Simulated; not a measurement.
# Co(OMe)2 (C₂H₆CoO₂) (quartet): a short trajectory

What does Co(OMe)2 (C₂H₆CoO₂) (quartet) do in its first 10 fs at constant energy, with the temperature set to 300 K?

Method: BLYP/def2-SVP with D3(BJ) with three-body dispersion; program: unnamed code, Gaussian basis.

## 1. The relaxed structure

The geometry comes from an earlier relaxation with r2SCAN-D4/def2-SVP; it is a stationary point, not always the lowest conformer.

11 atoms, charge 0, spin multiplicity 4.

Atoms are counted from 1 here; the program's logs count them from 0.

Bond lengths: Co1–O2 1.704 Å, Co1–O7 1.704 Å, O2–C3 1.375 Å, C3–H4 1.109 Å, C3–H5 1.109 Å, C3–H6 1.109 Å, O7–C8 1.375 Å, C8–H9 1.109 Å, C8–H10 1.109 Å, C8–H11 1.109 Å. Angles: O2–Co1–O7 179.6°, Co1–O2–C3 178.5°, O2–C3–H4 111.5°, O2–C3–H5 111.5°, O2–C3–H6 111.5°, H4–C3–H5 107.3°, H4–C3–H6 107.4°, H5–C3–H6 107.4°, Co1–O7–C8 178.7°, O7–C8–H9 111.6°, O7–C8–H10 111.5°, O7–C8–H11 111.5°, H9–C8–H10 107.4°, H9–C8–H11 107.3°, H10–C8–H11 107.4°.

## 2. Dynamics

in.yaml

```yaml
crystal:
  periodic: [false, false, false]
  atoms:
    - {symbol: Co, position_ang: [0.038948, -0.005302, -0.004732]}
    - {symbol: O, position_ang: [0.091329, -0.888058, 1.452310]}
    - {symbol: C, position_ang: [0.099460, -1.593102, 2.632387]}
    - {symbol: H, position_ang: [-0.751217, -2.302071, 2.688846]}
    - {symbol: H, position_ang: [0.026589, -0.918937, 3.509715]}
    - {symbol: H, position_ang: [1.030905, -2.183968, 2.745506]}
    - {symbol: O, position_ang: [-0.025781, 0.879586, -1.459973]}
    - {symbol: C, position_ang: [-0.109201, 1.594371, -2.631238]}
    - {symbol: H, position_ang: [-1.064904, 2.152291, -2.700744]}
    - {symbol: H, position_ang: [-0.048485, 0.930791, -3.517505]}
    - {symbol: H, position_ang: [0.712357, 2.334390, -2.714581]}
basis:
  gaussian: {orbitals: def2-SVP}
magnetization: {spin_polarized: true, initial_magnetization: 3}
hamiltonian: {xc: {name: BLYP}, dispersion: d3bjatm}
md: {timestep: 0.5 fs, n_steps: 20, ensemble: nve, temperature: 300, initial_velocities: maxwell_boltzmann, seed: 184}
scf: {omitted_lower_state_checks: [starts]}
```

Launch:

```sh
$ dft run in.yaml --threads 4 --pin off --events-out ev --progress --plain --max-ram 8704MiB
```

What it wrote, shortened:

```text
Functional definition: BLYP
  name "BLYP"
  cite "Becke, Phys. Rev. A 38, 3098 (1988) doi:10.1103/PhysRevA.38.3098"
  cite "Lee, Yang & Parr, Phys. Rev. B 37, 785 (1988) doi:10.1103/PhysRevB.37.785"
[...]
1336 factors; their error is unknown
[...]
mean field -43883.83536122 eV, -1612.7012039927 hartree, gradient 2.5e-10 eV, S^2 3.763720; 0 other end points of the search recorded, 0 dependent functions left out
[...]
reference -43883.83572540 eV, -1612.7012173764 hartree; 32, 29 occupied and 85, 88 virtual orbitals, 1336 factors
md step     0: t =     0.00 fs  T =   300.0 K  F+E_penalty+E_count = -43884.17787689 eV  E_kin = 0.349002 eV  conserved = -43883.82887490 eV  (225 SCF iters)
[...]
md step     5: t =     2.50 fs  T =   210.4 K  F+E_penalty+E_count = -43884.07219899 eV  E_kin = 0.244747 eV  conserved = -43883.82745171 eV  (175 SCF iters, 3 dispersion substeps)
[...]
md step    10: t =     5.00 fs  T =   185.1 K  F+E_penalty+E_count = -43884.04334563 eV  E_kin = 0.215380 eV  conserved = -43883.82796596 eV  (187 SCF iters, 3 dispersion substeps)
[...]
md step    15: t =     7.50 fs  T =   148.9 K  F+E_penalty+E_count = -43884.00120695 eV  E_kin = 0.173166 eV  conserved = -43883.82804053 eV  (145 SCF iters, 3 dispersion substeps)
[...]
md step    19: t =     9.50 fs  T =   112.1 K  F+E_penalty+E_count = -43883.95748696 eV  E_kin = 0.130401 eV  conserved = -43883.82708583 eV  (114 SCF iters, 3 dispersion substeps)
[...]
md step    20: t =    10.00 fs  T =   129.3 K  F+E_penalty+E_count = -43883.97781067 eV  E_kin = 0.150369 eV  conserved = -43883.82744193 eV  (31 SCF iters, 3 dispersion substeps)
Total energy: -43883.97817536 eV, -1612.7064523158 hartree
Atom 0 at     0.027339    -0.006194    -0.033045 Å, force     0.192038    -1.046633     1.842880 eV/Å
Atom 1 at     0.160346    -0.883369     1.442058 Å, force    -0.523757    -0.607364     0.730197 eV/Å
Atom 2 at     0.070790    -1.595538     2.668941 Å, force     0.208512     0.701672    -1.622608 eV/Å
Atom 3 at    -0.783506    -2.281580     2.769217 Å, force    -0.457037    -0.186285    -0.320255 eV/Å
Atom 4 at     0.049901    -0.914607     3.501939 Å, force    -0.197798     0.913162     0.981804 eV/Å
Atom 5 at     0.981591    -2.160936     2.780546 Å, force     0.936255    -0.880914     0.209258 eV/Å
Atom 6 at    -0.054844     0.902279    -1.416267 Å, force    -0.328253     0.288268    -0.578681 eV/Å
Atom 7 at    -0.089314     1.565690    -2.592153 Å, force     1.235542     1.213765    -0.604411 eV/Å
Atom 8 at    -1.016138     2.143492    -2.732003 Å, force    -0.489689     0.174105    -0.104124 eV/Å
Atom 9 at     0.053809     0.891820    -3.455062 Å, force    -0.066658    -0.230194    -0.378394 eV/Å
Atom 10 at     0.768795     2.322633    -2.630304 Å, force    -0.509154    -0.339582    -0.155666 eV/Å
Dipole moment:    -0.025657    -0.012909     0.004034 e Å
Checks for a lower state left out: starts
```

Run time: 3.5 min. Hardware: 4 threads of AMD EPYC 9R14, shared host.

## 3. The trajectory

Step by step, with energies from the first frame:

```csv
time (fs),T (K),potential (meV),conserved (meV),C3–H5 (Å)
0.0,300,0.0,0.00,1.109
0.5,298,2.4,0.04,1.121
1.0,284,19.2,0.31,1.134
1.5,261,46.2,0.72,1.145
2.0,235,77.1,1.12,1.154
2.5,210,105.7,1.42,1.161
3.0,192,127.2,1.56,1.166
3.5,181,139.5,1.53,1.167
4.0,178,143.1,1.38,1.165
4.5,180,140.2,1.16,1.160
5.0,185,134.5,0.91,1.152
5.5,189,130.0,0.67,1.142
6.0,188,130.4,0.50,1.130
6.5,182,138.2,0.44,1.118
7.0,168,154.3,0.55,1.105
7.5,149,176.7,0.83,1.093
8.0,129,200.6,1.24,1.083
8.5,113,219.5,1.64,1.076
9.0,106,227.3,1.86,1.072
9.5,112,220.4,1.79,1.072
10.0,129,200.1,1.43,1.076
```

Positions (Å) and forces (eV/Å) at 10.0 fs:

```xyz
11

Co    0.027   -0.006   -0.033    0.192   -1.047    1.843
O     0.160   -0.883    1.442   -0.524   -0.607    0.730
C     0.071   -1.596    2.669    0.209    0.702   -1.623
H    -0.784   -2.282    2.769   -0.457   -0.186   -0.320
H     0.050   -0.915    3.502   -0.198    0.913    0.982
H     0.982   -2.161    2.781    0.936   -0.881    0.209
O    -0.055    0.902   -1.416   -0.328    0.288   -0.579
C    -0.089    1.566   -2.592    1.236    1.214   -0.604
H    -1.016    2.143   -2.732   -0.490    0.174   -0.104
H     0.054    0.892   -3.455   -0.067   -0.230   -0.378
H     0.769    2.323   -2.630   -0.509   -0.340   -0.156
```

## 4. Results

```
                              quantity                          value
                                length             20 steps of 0.5 fs
     temperature, first and last frame                     300, 129 K
              temperature, second half  mean 150 K, from 106 to 189 K
                swing of the potential                        227 meV
largest change of the conserved energy                       1.86 meV
                        range of C3–H5               1.072 to 1.167 Å
```

**Reading.** The temperature starts at 300 K and ranges from 106 to 300 K; in so small a system it swings widely. The conserved energy moves by 1.86 meV, 0.8 % of the potential's swing, so the step is short enough for this stretch. C3–H5 swings most, by 0.09 Å; no bond breaks. A run of 10 fs gives no averages.
